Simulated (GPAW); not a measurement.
Runs of GPAW 26.7.0 on Mn3Al. Symmetry: Fm-3m, No. 225, cubic system. Conventional cell: a = 5.716 Å, b = 5.716 Å, c = 5.716 Å, α = 90.00°, β = 90.00°, γ = 90.00°. Mn (site symmetry m-3m) has 8 Mn at 2.48 Å as nearest neighbours. Mn (site symmetry -43m) has 4 Mn at 2.48 Å and 4 Al at 2.48 Å as nearest neighbours. Al (site symmetry m-3m) is surrounded by 8 Mn at 2.48 Å. The cell comes from a database or a generator and needn't be the stable form of this composition.

```tsv
level	U	pressure (GPa)	moment (μB)
PBEsol	-	-7.8	2.52
PBEsol+U	Mn d U = 3 eV	44.2	10.30
PBEsol+U	Mn d U = 2 eV	31.4	9.16
PBEsol+U	Mn d U = 6 eV	69.3	11.97
PBEsol+U	Mn d U = 1 eV	11.0	(a)
PBEsol+U	Mn d U = 4 eV	50.9	10.71
PBEsol+U	Mn d U = 8 eV	78.7	12.31
```

Alike in all rows: task band structure; potentials or basis PAW data sets generated in the run's folder for this functional, pw; spin collinear, ferromagnetic start; cell as given; k mesh 7 × 7 × 7; cutoff (eV) 600; smearing fermi-dirac 0.05 eV.

Q: Estimate the missing entries.

A: (a) 5.84.

Caveats: the U is typed as a test and isn't derived for this compound (some runs); the pressure on the cell as given is tens of GPa (some runs); the moment fell far below its start of 4 μB, so a state of higher moment may lie lower in energy (some runs).

Wall-clock times with 4 atoms in the input: PBEsol+U band structure (6 runs), 3.9 to 5.1 min each; PBEsol band structure, 4.6 min. They ran on one thread of Arm Neoverse V2. This isn't a like-for-like benchmark. The hosts were shared with other jobs, which can slow a run.
